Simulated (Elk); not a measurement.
NaF (Villiaumite) under changes of volume

One of the cells (12.487 Å³/atom); the others are scaled copies at fixed shape and fractional positions:

```xyz
2
Lattice="0.0000 2.3200 2.3200 2.3200 0.0000 2.3200 2.3200 2.3200 0.0000" Properties=species:S:1:pos:R:3 pbc="T T T"
Na    0.0000    0.0000    0.0000
F     2.3200    2.3200    2.3200
```

* Program: Elk 11.2.3 (patched build)
* Functional: LDA
* Potentials or basis: APW+lo converged
* rgkmax: 10
* k mesh: 10 × 10 × 10
* Occupations: fermi-dirac, width 0.05 eV
* Spin: no spin polarisation

```tsv
volume (Å³/atom)	energy over the lowest point (meV/atom)	gap on the mesh (eV)
11.738	0.00	6.28
11.988	3.33	6.16
12.237	8.23	6.05
12.487	14.52	5.94
12.737	22.03	5.84
12.987	30.61	5.74
13.236	?	?
```

**Question.** What does the run at 13.236 Å³/atom give?

**Answer.** Energy over the lowest point 40.15 meV/atom; gap on the mesh 5.65 eV.

Worked out: A Birch-Murnaghan fit of order 3 (a polynomial in V^(-2/3)) to the other rows has its minimum at 11.42 Å³/atom, just outside them, with B0 = V·E''(V) = 62 GPa and B' = 4.9. It gives 40.08 meV/atom at 13.236 Å³/atom, against the run's 40.15. A straight line through the other rows of the gap, of slope -5.33 eV per unit of ln V (its deformation potential), extrapolates to 5.63 eV, against the run's 5.65.

Energies are extrapolated to zero smearing.

A mesh can miss the band edges.

Cost: 7 timed runs behind this (LDA equation of state; inputs of 2 atoms) took 43 to 46 s of wall time each (median 43 s), on 2 threads of Arm Neoverse V1. Launch command: `OMP_NUM_THREADS=2 elk`. The hosts were shared with other jobs, which can slow a run.
